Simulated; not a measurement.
**BGeNH (quartet): wB97M-V, B2PLYP, RPA-PBE over vertical spin and charge gaps and displaced geometries, cc-pVDZ**

Aim: run BGeNH (quartet) with these functionals over vertical spin and charge gaps and displaced geometries, and hold them against the top wave-function level at the same points.

Method: cc-pVDZ, all electrons in the functionals, frozen cores in the correlation of double hybrids and RPA; program: unnamed code, Gaussian basis.

Plan: wB97M-V, B2PLYP, RPA-PBE, at charge 0, quartet; charge 0, doublet; charge 0, sextet; charge 1, triplet; charge 1, quintet; displaced geometry v1; displaced geometry v2.

21 further runs of the same task are left out: 8 that didn't finish, 13 set aside as unsound or not needed. Runs told in other sessions of the task aren't counted.

### Step 1. The geometry

The geometry is a PBE0/def2-TZVP stationary point (not a proven minimum). No spin-orbit coupling is included. The filled d shell of Ge may be among the frozen orbitals whatever the setting's name suggests.

4 atoms, charge 0, spin multiplicity 4.

Atoms are counted from 1 here; the program's logs count them from 0.

Bond lengths: B1–N2 1.364 Å, B1–H4 1.200 Å, N2–Ge3 1.892 Å. Angles: N2–B1–H4 121.9°, B1–N2–Ge3 179.3°.

Coordinates:

```
B     0.0000   -0.3038    0.9810
N     0.0000   -0.2285   -0.3805
Ge    0.0000   -0.1462   -2.2704
H     0.0000    0.6785    1.6699
```

No dispersion term is added; wB97M-V holds VV10 nonlocal correlation.

The geometry shown and the zero of energy belong to the point charge 0, quartet. The yardstick, UCCSD(T), and other wave-function levels (R restricted, U unrestricted, valence and pair active spaces) come from earlier runs.

### Step 2. wB97M-V, charge 0, quartet

The input, in.yaml:

```yaml
crystal:
  periodic: [false, false, false]
  atoms:
    - {symbol: B, position_ang: [-0.000019, -0.303817, 0.981005]}
    - {symbol: N, position_ang: [0.000023, -0.228496, -0.380547]}
    - {symbol: Ge, position_ang: [-0.000002, -0.146228, -2.270355]}
    - {symbol: H, position_ang: [-0.000002, 0.678541, 1.669897]}
basis:
  gaussian: {orbitals: cc-pVDZ}
magnetization: {spin_polarized: true, initial_magnetization: 3}
hamiltonian: {xc: {name: wB97M-V}}
output: {orbitals: {seedname: orbitals}}
```

The run is started by

```bash
dft run in.yaml --threads 1 --pin off --events-out ev --progress --plain --max-ram 2393MiB
```

Output, cut to the lines that bear on the results:

```text
Functional definition: wB97M-V
  name "wB97M-V"
  cite "Mardirossian & Head-Gordon, J. Chem. Phys. 144, 214110 (2016) doi:10.1063/1.4952647"
  cite "Becke, J. Chem. Phys. 107, 8554 (1997) doi:10.1063/1.475007"
  cite "Vydrov & Van Voorhis, J. Chem. Phys. 133, 244103 (2010) doi:10.1063/1.3521275"
  # Of w^i u^j: cxij and so on, Table III.
[...]
  gx(w, u) = 1 - cx + cx01*u + cx10*w
  gss(w, u) = css00 + css04*u^4 + css10*w + css20*w^2 + css43*w^4*u^3
  gos(w, u) = cos00 + cos10*w + (cos20 + cos21*u)*w^2 + (cos60 + cos61*u)*w^6
[...]
      + integral(e_c_pw_mod_opposite_spin*gos(b97_w_opposite, b97_u_opposite)) + vv10(b, c)
640 factors; integrals over basis functions are off by at most 9.0e-4 eV
175 factors; integrals over basis functions are off by at most 1.1e-5 eV
[...]
mean field -58691.11042970 eV, -2156.8585260281 hartree, gradient 9.8e-6 eV, S^2 3.756549; 6 other end points of the search recorded, 0 dependent functions left out
reference -58691.11046324 eV, -2156.8585272605 hartree; 24, 21 occupied and 36, 39 virtual orbitals, 640 factors
Total energy: -58691.11046324 eV, -2156.8585272605 hartree
```

Run time: 31 s. Hardware: 1 thread of Arm Neoverse V1, shared host; peak memory 0.25 GiB.

From the report: ⟨S²⟩ of the determinant 3.757 (pure quartet: 3.75).

### Step 3. wB97M-V, charge 0, doublet

in.yaml, as its differences from that of step 2:

```diff
@@ -9,4 +9,4 @@
   gaussian: {orbitals: cc-pVDZ}
-magnetization: {spin_polarized: true, initial_magnetization: 3}
+magnetization: {spin_polarized: true, initial_magnetization: 1}
 hamiltonian: {xc: {name: wB97M-V}}
-output: {orbitals: {seedname: orbitals}}
+output: {forces: true, orbitals: {seedname: orbitals}}
```

Same command.

Output, cut to the lines that bear on the results:

```text
Functional definition: wB97M-V
  name "wB97M-V"
  cite "Mardirossian & Head-Gordon, J. Chem. Phys. 144, 214110 (2016) doi:10.1063/1.4952647"
  cite "Becke, J. Chem. Phys. 107, 8554 (1997) doi:10.1063/1.475007"
  cite "Vydrov & Van Voorhis, J. Chem. Phys. 133, 244103 (2010) doi:10.1063/1.3521275"
  # Of w^i u^j: cxij and so on, Table III.
[...]
  gx(w, u) = 1 - cx + cx01*u + cx10*w
  gss(w, u) = css00 + css04*u^4 + css10*w + css20*w^2 + css43*w^4*u^3
  gos(w, u) = cos00 + cos10*w + (cos20 + cos21*u)*w^2 + (cos60 + cos61*u)*w^6
[...]
      + integral(e_c_pw_mod_opposite_spin*gos(b97_w_opposite, b97_u_opposite)) + vv10(b, c)
640 factors; integrals over basis functions are off by at most 9.0e-4 eV
175 factors; integrals over basis functions are off by at most 1.1e-5 eV
[...]
mean field -58694.34531814 eV, -2156.9774059854 hartree, gradient 7.3e-6 eV, S^2 0.800203; 2 other end points of the search recorded, 0 dependent functions left out
[...]
reference -58694.34535251 eV, -2156.9774072486 hartree; 23, 22 occupied and 37, 38 virtual orbitals, 640 factors
Total energy: -58694.34535251 eV, -2156.9774072486 hartree
Atom 0 at    -0.000019    -0.303817     0.981005 Å, force     0.000199     1.789859    -4.800342 eV/Å
Atom 1 at     0.000023    -0.228496    -0.380547 Å, force    -0.000186    -0.827901     1.576404 eV/Å
Atom 2 at    -0.000002    -0.146228    -2.270355 Å, force     0.000032    -0.234634     2.299719 eV/Å
Atom 3 at    -0.000002     0.678541     1.669897 Å, force    -0.000044    -0.727324     0.924219 eV/Å
Dipole moment:    -0.000008     0.057958    -0.184679 e Å
```

It took 23 s on 1 thread of Arm Neoverse V1, shared host; peak memory 0.25 GiB.

From the report: ⟨S²⟩ of the determinant 0.800 (pure doublet: 0.75).

From charge 0, quartet: -3.235 eV.

### Step 4. wB97M-V, charge 0, sextet

in.yaml, as its differences from that of step 3:

```diff
@@ -9,3 +9,3 @@
   gaussian: {orbitals: cc-pVDZ}
-magnetization: {spin_polarized: true, initial_magnetization: 1}
+magnetization: {spin_polarized: true, initial_magnetization: 5}
 hamiltonian: {xc: {name: wB97M-V}}
```

The command is unchanged.

Output, cut to the lines that bear on the results:

```text
Functional definition: wB97M-V
  name "wB97M-V"
  cite "Mardirossian & Head-Gordon, J. Chem. Phys. 144, 214110 (2016) doi:10.1063/1.4952647"
  cite "Becke, J. Chem. Phys. 107, 8554 (1997) doi:10.1063/1.475007"
  cite "Vydrov & Van Voorhis, J. Chem. Phys. 133, 244103 (2010) doi:10.1063/1.3521275"
  # Of w^i u^j: cxij and so on, Table III.
[...]
  gx(w, u) = 1 - cx + cx01*u + cx10*w
  gss(w, u) = css00 + css04*u^4 + css10*w + css20*w^2 + css43*w^4*u^3
  gos(w, u) = cos00 + cos10*w + (cos20 + cos21*u)*w^2 + (cos60 + cos61*u)*w^6
[...]
      + integral(e_c_pw_mod_opposite_spin*gos(b97_w_opposite, b97_u_opposite)) + vv10(b, c)
640 factors; integrals over basis functions are off by at most 9.0e-4 eV
175 factors; integrals over basis functions are off by at most 1.1e-5 eV
[...]
mean field -58686.92653024 eV, -2156.7047705586 hartree, gradient 1.1e-5 eV, S^2 8.755827; 4 other end points of the search recorded, 0 dependent functions left out
[...]
reference -58686.92656300 eV, -2156.7047717627 hartree; 25, 20 occupied and 35, 40 virtual orbitals, 640 factors
Total energy: -58686.92656300 eV, -2156.7047717627 hartree
Atom 0 at    -0.000019    -0.303817     0.981005 Å, force    -0.000141    -0.792860     2.031406 eV/Å
Atom 1 at     0.000023    -0.228496    -0.380547 Å, force     0.000179     0.071849    -2.070667 eV/Å
Atom 2 at    -0.000002    -0.146228    -2.270355 Å, force    -0.000046     0.144687     0.065273 eV/Å
Atom 3 at    -0.000002     0.678541     1.669897 Å, force     0.000009     0.576324    -0.026012 eV/Å
Dipole moment:     0.000004     0.070443    -0.465225 e Å
```

Wall time 27 s (1 thread of Arm Neoverse V1, shared host); peak memory 0.25 GiB.

From the report: ⟨S²⟩ of the determinant 8.756 (pure sextet: 8.75).

From charge 0, quartet: +4.184 eV.

### Step 5. wB97M-V, charge 1, triplet

in.yaml, as its differences from that of step 4:

```diff
@@ -9,3 +9,4 @@
   gaussian: {orbitals: cc-pVDZ}
-magnetization: {spin_polarized: true, initial_magnetization: 5}
+total_charge: 1
+magnetization: {spin_polarized: true, initial_magnetization: 2}
 hamiltonian: {xc: {name: wB97M-V}}
```

Same command.

Output, cut to the lines that bear on the results:

```text
Functional definition: wB97M-V
  name "wB97M-V"
  cite "Mardirossian & Head-Gordon, J. Chem. Phys. 144, 214110 (2016) doi:10.1063/1.4952647"
  cite "Becke, J. Chem. Phys. 107, 8554 (1997) doi:10.1063/1.475007"
  cite "Vydrov & Van Voorhis, J. Chem. Phys. 133, 244103 (2010) doi:10.1063/1.3521275"
  # Of w^i u^j: cxij and so on, Table III.
[...]
  gx(w, u) = 1 - cx + cx01*u + cx10*w
  gss(w, u) = css00 + css04*u^4 + css10*w + css20*w^2 + css43*w^4*u^3
  gos(w, u) = cos00 + cos10*w + (cos20 + cos21*u)*w^2 + (cos60 + cos61*u)*w^6
[...]
      + integral(e_c_pw_mod_opposite_spin*gos(b97_w_opposite, b97_u_opposite)) + vv10(b, c)
640 factors; integrals over basis functions are off by at most 9.0e-4 eV
175 factors; integrals over basis functions are off by at most 1.1e-5 eV
[...]
mean field -58684.41814373 eV, -2156.6125890548 hartree, gradient 1.2e-6 eV, S^2 2.006374; 6 other end points of the search recorded, 0 dependent functions left out
[...]
reference -58684.41817994 eV, -2156.6125903853 hartree; 23, 21 occupied and 37, 39 virtual orbitals, 640 factors
Total energy: -58684.41817994 eV, -2156.6125903853 hartree
Atom 0 at    -0.000019    -0.303817     0.981005 Å, force     0.000075     0.945825    -0.862344 eV/Å
Atom 1 at     0.000023    -0.228496    -0.380547 Å, force    -0.000059    -0.520021     0.531810 eV/Å
Atom 2 at    -0.000002    -0.146228    -2.270355 Å, force     0.000010    -0.006373    -0.090999 eV/Å
Atom 3 at    -0.000002     0.678541     1.669897 Å, force    -0.000027    -0.419431     0.421533 eV/Å
Dipole moment:    -0.000013    -0.012787     0.553193 e Å
```

Run time: 32 s. Hardware: 1 thread of Arm Neoverse V1, shared host; peak memory 0.25 GiB.

From the report: ⟨S²⟩ of the determinant 2.006 (pure triplet: 2.00).

From charge 0, quartet: +6.692 eV.

### Step 6. wB97M-V, charge 1, quintet

in.yaml, as its differences from that of step 5:

```diff
@@ -10,4 +10,4 @@
 total_charge: 1
-magnetization: {spin_polarized: true, initial_magnetization: 2}
+magnetization: {spin_polarized: true, initial_magnetization: 4}
 hamiltonian: {xc: {name: wB97M-V}}
-output: {forces: true, orbitals: {seedname: orbitals}}
+output: {orbitals: {seedname: orbitals}}
```

The command is unchanged.

Output, cut to the lines that bear on the results:

```text
Functional definition: wB97M-V
  name "wB97M-V"
  cite "Mardirossian & Head-Gordon, J. Chem. Phys. 144, 214110 (2016) doi:10.1063/1.4952647"
  cite "Becke, J. Chem. Phys. 107, 8554 (1997) doi:10.1063/1.475007"
  cite "Vydrov & Van Voorhis, J. Chem. Phys. 133, 244103 (2010) doi:10.1063/1.3521275"
  # Of w^i u^j: cxij and so on, Table III.
[...]
  gx(w, u) = 1 - cx + cx01*u + cx10*w
  gss(w, u) = css00 + css04*u^4 + css10*w + css20*w^2 + css43*w^4*u^3
  gos(w, u) = cos00 + cos10*w + (cos20 + cos21*u)*w^2 + (cos60 + cos61*u)*w^6
[...]
      + integral(e_c_pw_mod_opposite_spin*gos(b97_w_opposite, b97_u_opposite)) + vv10(b, c)
640 factors; integrals over basis functions are off by at most 9.0e-4 eV
175 factors; integrals over basis functions are off by at most 1.1e-5 eV
[...]
mean field -58680.08033393 eV, -2156.4531774848 hartree, gradient 9.4e-6 eV, S^2 6.006459; 6 other end points of the search recorded, 0 dependent functions left out
reference -58680.08036883 eV, -2156.4531787676 hartree; 24, 20 occupied and 36, 40 virtual orbitals, 640 factors
Total energy: -58680.08036883 eV, -2156.4531787676 hartree
```

Wall time 23 s (1 thread of Arm Neoverse V1, shared host); peak memory 0.25 GiB.

From the report: ⟨S²⟩ of the determinant 6.006 (pure quintet: 6.00).

From charge 0, quartet: +11.030 eV.

### Step 7. wB97M-V, displaced geometry v1

The input, in.yaml:

```yaml
crystal:
  periodic: [false, false, false]
  atoms:
    - {symbol: B, position_ang: [0.002318, -0.305662, 1.003226]}
    - {symbol: N, position_ang: [0.001527, -0.246483, -0.369479]}
    - {symbol: Ge, position_ang: [0.049466, -0.104905, -2.301900]}
    - {symbol: H, position_ang: [-0.053311, 0.657050, 1.668154]}
basis:
  gaussian: {orbitals: cc-pVDZ}
magnetization: {spin_polarized: true, initial_magnetization: 3}
hamiltonian: {xc: {name: wB97M-V}}
output: {orbitals: {seedname: orbitals}}
```

Launched as before.

Output, cut to the lines that bear on the results:

```text
Functional definition: wB97M-V
  name "wB97M-V"
  cite "Mardirossian & Head-Gordon, J. Chem. Phys. 144, 214110 (2016) doi:10.1063/1.4952647"
  cite "Becke, J. Chem. Phys. 107, 8554 (1997) doi:10.1063/1.475007"
  cite "Vydrov & Van Voorhis, J. Chem. Phys. 133, 244103 (2010) doi:10.1063/1.3521275"
  # Of w^i u^j: cxij and so on, Table III.
[...]
  gx(w, u) = 1 - cx + cx01*u + cx10*w
  gss(w, u) = css00 + css04*u^4 + css10*w + css20*w^2 + css43*w^4*u^3
  gos(w, u) = cos00 + cos10*w + (cos20 + cos21*u)*w^2 + (cos60 + cos61*u)*w^6
[...]
      + integral(e_c_pw_mod_opposite_spin*gos(b97_w_opposite, b97_u_opposite)) + vv10(b, c)
640 factors; integrals over basis functions are off by at most 8.8e-4 eV
175 factors; integrals over basis functions are off by at most 1.0e-5 eV
[...]
mean field -58691.09394245 eV, -2156.8579201329 hartree, gradient 1.1e-5 eV, S^2 3.756799; 6 other end points of the search recorded, 0 dependent functions left out
reference -58691.09397606 eV, -2156.8579213679 hartree; 24, 21 occupied and 36, 39 virtual orbitals, 640 factors
Total energy: -58691.09397606 eV, -2156.8579213679 hartree
```

It took 36 s on 1 thread of Arm Neoverse V1, shared host; peak memory 0.25 GiB.

From the report: ⟨S²⟩ of the determinant 3.757 (pure quartet: 3.75).

From charge 0, quartet: +0.016 eV.

### Step 8. wB97M-V, displaced geometry v2

The input, in.yaml:

```yaml
crystal:
  periodic: [false, false, false]
  atoms:
    - {symbol: B, position_ang: [0.064549, -0.280068, 0.971846]}
    - {symbol: N, position_ang: [-0.100283, -0.196373, -0.378112]}
    - {symbol: Ge, position_ang: [-0.023687, -0.146529, -2.276100]}
    - {symbol: H, position_ang: [0.059421, 0.622970, 1.682366]}
basis:
  gaussian: {orbitals: cc-pVDZ}
magnetization: {spin_polarized: true, initial_magnetization: 3}
hamiltonian: {xc: {name: wB97M-V}}
output: {orbitals: {seedname: orbitals}}
```

Launched as before.

Output, cut to the lines that bear on the results:

```text
Functional definition: wB97M-V
  name "wB97M-V"
  cite "Mardirossian & Head-Gordon, J. Chem. Phys. 144, 214110 (2016) doi:10.1063/1.4952647"
  cite "Becke, J. Chem. Phys. 107, 8554 (1997) doi:10.1063/1.475007"
  cite "Vydrov & Van Voorhis, J. Chem. Phys. 133, 244103 (2010) doi:10.1063/1.3521275"
  # Of w^i u^j: cxij and so on, Table III.
[...]
  gx(w, u) = 1 - cx + cx01*u + cx10*w
  gss(w, u) = css00 + css04*u^4 + css10*w + css20*w^2 + css43*w^4*u^3
  gos(w, u) = cos00 + cos10*w + (cos20 + cos21*u)*w^2 + (cos60 + cos61*u)*w^6
[...]
      + integral(e_c_pw_mod_opposite_spin*gos(b97_w_opposite, b97_u_opposite)) + vv10(b, c)
640 factors; integrals over basis functions are off by at most 8.6e-4 eV
175 factors; integrals over basis functions are off by at most 1.0e-5 eV
[...]
mean field -58691.05848999 eV, -2156.8566172789 hartree, gradient 5.5e-6 eV, S^2 3.756447; 6 other end points of the search recorded, 0 dependent functions left out
reference -58691.05852353 eV, -2156.8566185115 hartree; 24, 21 occupied and 36, 39 virtual orbitals, 640 factors
Total energy: -58691.05852353 eV, -2156.8566185115 hartree
```

Run time: 27 s. Hardware: 1 thread of Arm Neoverse V1, shared host; peak memory 0.25 GiB.

From the report: ⟨S²⟩ of the determinant 3.756 (pure quartet: 3.75).

From charge 0, quartet: +0.052 eV.

### Step 9. B2PLYP, charge 0, quartet

The input, in.yaml:

```yaml
crystal:
  periodic: [false, false, false]
  atoms:
    - {symbol: B, position_ang: [-0.000019, -0.303817, 0.981005]}
    - {symbol: N, position_ang: [0.000023, -0.228496, -0.380547]}
    - {symbol: Ge, position_ang: [-0.000002, -0.146228, -2.270355]}
    - {symbol: H, position_ang: [-0.000002, 0.678541, 1.669897]}
basis:
  gaussian: {orbitals: cc-pVDZ}
magnetization: {spin_polarized: true, initial_magnetization: 3}
hamiltonian: {xc: {name: B2PLYP}}
correlation: {electrons: outside_noble_gas}
```

Launched as before.

Output, cut to the lines that bear on the results:

```text
Functional definition: B2PLYP
  name "B2PLYP"
  cite "Grimme, J. Chem. Phys. 124, 034108 (2006) doi:10.1063/1.2148954"
  cite "Becke, Phys. Rev. A 38, 3098 (1988) doi:10.1103/PhysRevA.38.3098"
  cite "Lee, Yang & Parr, Phys. Rev. B 37, 785 (1988) doi:10.1103/PhysRevB.37.785"
[...]
640 factors; integrals over basis functions are off by at most 9.0e-4 eV
[...]
mean field -58679.18287752 eV, -2156.4201965703 hartree, gradient 8.0e-8 eV, S^2 3.761917; 6 other end points of the search recorded, 0 dependent functions left out
16 core orbitals not correlated: weight in the atoms' cores, before any rotation towards them, 0.998 or more for the frozen orbitals, at most 0.002 for the correlated occupied ones
reference -58679.18300821 eV, -2156.4202013729 hartree; 8, 5 occupied and 36, 39 virtual orbitals, 640 factors
second order -8.73771461 eV of doubles, -0.00000000 eV of singles
Total energy: -58681.54219115 eV, -2156.5068997469 hartree
```

Wall time 22 s (1 thread of Arm Neoverse V1, shared host).

From the report: ⟨S²⟩ of the determinant 3.762 (pure quartet: 3.75).

### Step 10. B2PLYP, charge 0, doublet

in.yaml, as its differences from that of step 9:

```diff
@@ -9,3 +9,3 @@
   gaussian: {orbitals: cc-pVDZ}
-magnetization: {spin_polarized: true, initial_magnetization: 3}
+magnetization: {spin_polarized: true, initial_magnetization: 1}
 hamiltonian: {xc: {name: B2PLYP}}
```

Same command.

Output, cut to the lines that bear on the results:

```text
Functional definition: B2PLYP
  name "B2PLYP"
  cite "Grimme, J. Chem. Phys. 124, 034108 (2006) doi:10.1063/1.2148954"
  cite "Becke, Phys. Rev. A 38, 3098 (1988) doi:10.1103/PhysRevA.38.3098"
  cite "Lee, Yang & Parr, Phys. Rev. B 37, 785 (1988) doi:10.1103/PhysRevB.37.785"
[...]
640 factors; integrals over basis functions are off by at most 9.0e-4 eV
[...]
mean field -58681.90086624 eV, -2156.5200808132 hartree, gradient 2.5e-6 eV, S^2 0.916536; 4 other end points of the search recorded, 0 dependent functions left out
16 core orbitals not correlated: weight in the atoms' cores, before any rotation towards them, 0.999 or more for the frozen orbitals, at most 0.001 for the correlated occupied ones
reference -58681.90099447 eV, -2156.5200855257 hartree; 7, 6 occupied and 37, 38 virtual orbitals, 640 factors
second order -10.62912011 eV of doubles, -0.00000000 eV of singles
Total energy: -58684.77085690 eV, -2156.6255510248 hartree
```

Wall time 9 s (1 thread of Arm Neoverse V1, shared host).

From the report: ⟨S²⟩ of the determinant 0.917 (pure doublet: 0.75).

From charge 0, quartet: -3.229 eV.

### Step 11. B2PLYP, charge 0, sextet

in.yaml, as its differences from that of step 10:

```diff
@@ -9,3 +9,3 @@
   gaussian: {orbitals: cc-pVDZ}
-magnetization: {spin_polarized: true, initial_magnetization: 1}
+magnetization: {spin_polarized: true, initial_magnetization: 5}
 hamiltonian: {xc: {name: B2PLYP}}
```

The command is unchanged.

Output, cut to the lines that bear on the results:

```text
Functional definition: B2PLYP
  name "B2PLYP"
  cite "Grimme, J. Chem. Phys. 124, 034108 (2006) doi:10.1063/1.2148954"
  cite "Becke, Phys. Rev. A 38, 3098 (1988) doi:10.1103/PhysRevA.38.3098"
  cite "Lee, Yang & Parr, Phys. Rev. B 37, 785 (1988) doi:10.1103/PhysRevB.37.785"
[...]
640 factors; integrals over basis functions are off by at most 9.0e-4 eV
[...]
mean field -58675.41531888 eV, -2156.2817413438 hartree, gradient 8.7e-6 eV, S^2 8.760562; 4 other end points of the search recorded, 0 dependent functions left out
16 core orbitals not correlated: weight in the atoms' cores, before any rotation towards them, 0.997 or more for the frozen orbitals, at most 0.002 for the correlated occupied ones
reference -58675.41545141 eV, -2156.2817462142 hartree; 9, 4 occupied and 35, 40 virtual orbitals, 640 factors
second order -7.61594679 eV of doubles, -0.00000000 eV of singles
Total energy: -58677.47175704 eV, -2156.3573140524 hartree
```

It took 7 s on 1 thread of Arm Neoverse V1, shared host.

From the report: ⟨S²⟩ of the determinant 8.761 (pure sextet: 8.75).

From charge 0, quartet: +4.070 eV.

### Step 12. B2PLYP, charge 1, triplet

in.yaml, as its differences from that of step 11:

```diff
@@ -9,3 +9,4 @@
   gaussian: {orbitals: cc-pVDZ}
-magnetization: {spin_polarized: true, initial_magnetization: 5}
+total_charge: 1
+magnetization: {spin_polarized: true, initial_magnetization: 2}
 hamiltonian: {xc: {name: B2PLYP}}
```

Same command.

Output, cut to the lines that bear on the results:

```text
Functional definition: B2PLYP
  name "B2PLYP"
  cite "Grimme, J. Chem. Phys. 124, 034108 (2006) doi:10.1063/1.2148954"
  cite "Becke, Phys. Rev. A 38, 3098 (1988) doi:10.1103/PhysRevA.38.3098"
  cite "Lee, Yang & Parr, Phys. Rev. B 37, 785 (1988) doi:10.1103/PhysRevB.37.785"
[...]
640 factors; integrals over basis functions are off by at most 9.0e-4 eV
[...]
mean field -58672.52700067 eV, -2156.1755976074 hartree, gradient 6.3e-6 eV, S^2 2.012425; 4 other end points of the search recorded, 0 dependent functions left out
16 core orbitals not correlated: weight in the atoms' cores, before any rotation towards them, 0.998 or more for the frozen orbitals, at most 0.002 for the correlated occupied ones
reference -58672.52713227 eV, -2156.1756024436 hartree; 7, 5 occupied and 37, 39 virtual orbitals, 640 factors
second order -8.72818814 eV of doubles, -0.00000000 eV of singles
Total energy: -58674.88374307 eV, -2156.2622062931 hartree
```

Run time: 7.5 s. Hardware: 1 thread of Arm Neoverse V1, shared host.

From the report: ⟨S²⟩ of the determinant 2.012 (pure triplet: 2.00).

From charge 0, quartet: +6.658 eV.

(Part 1 of 2 ends here.)
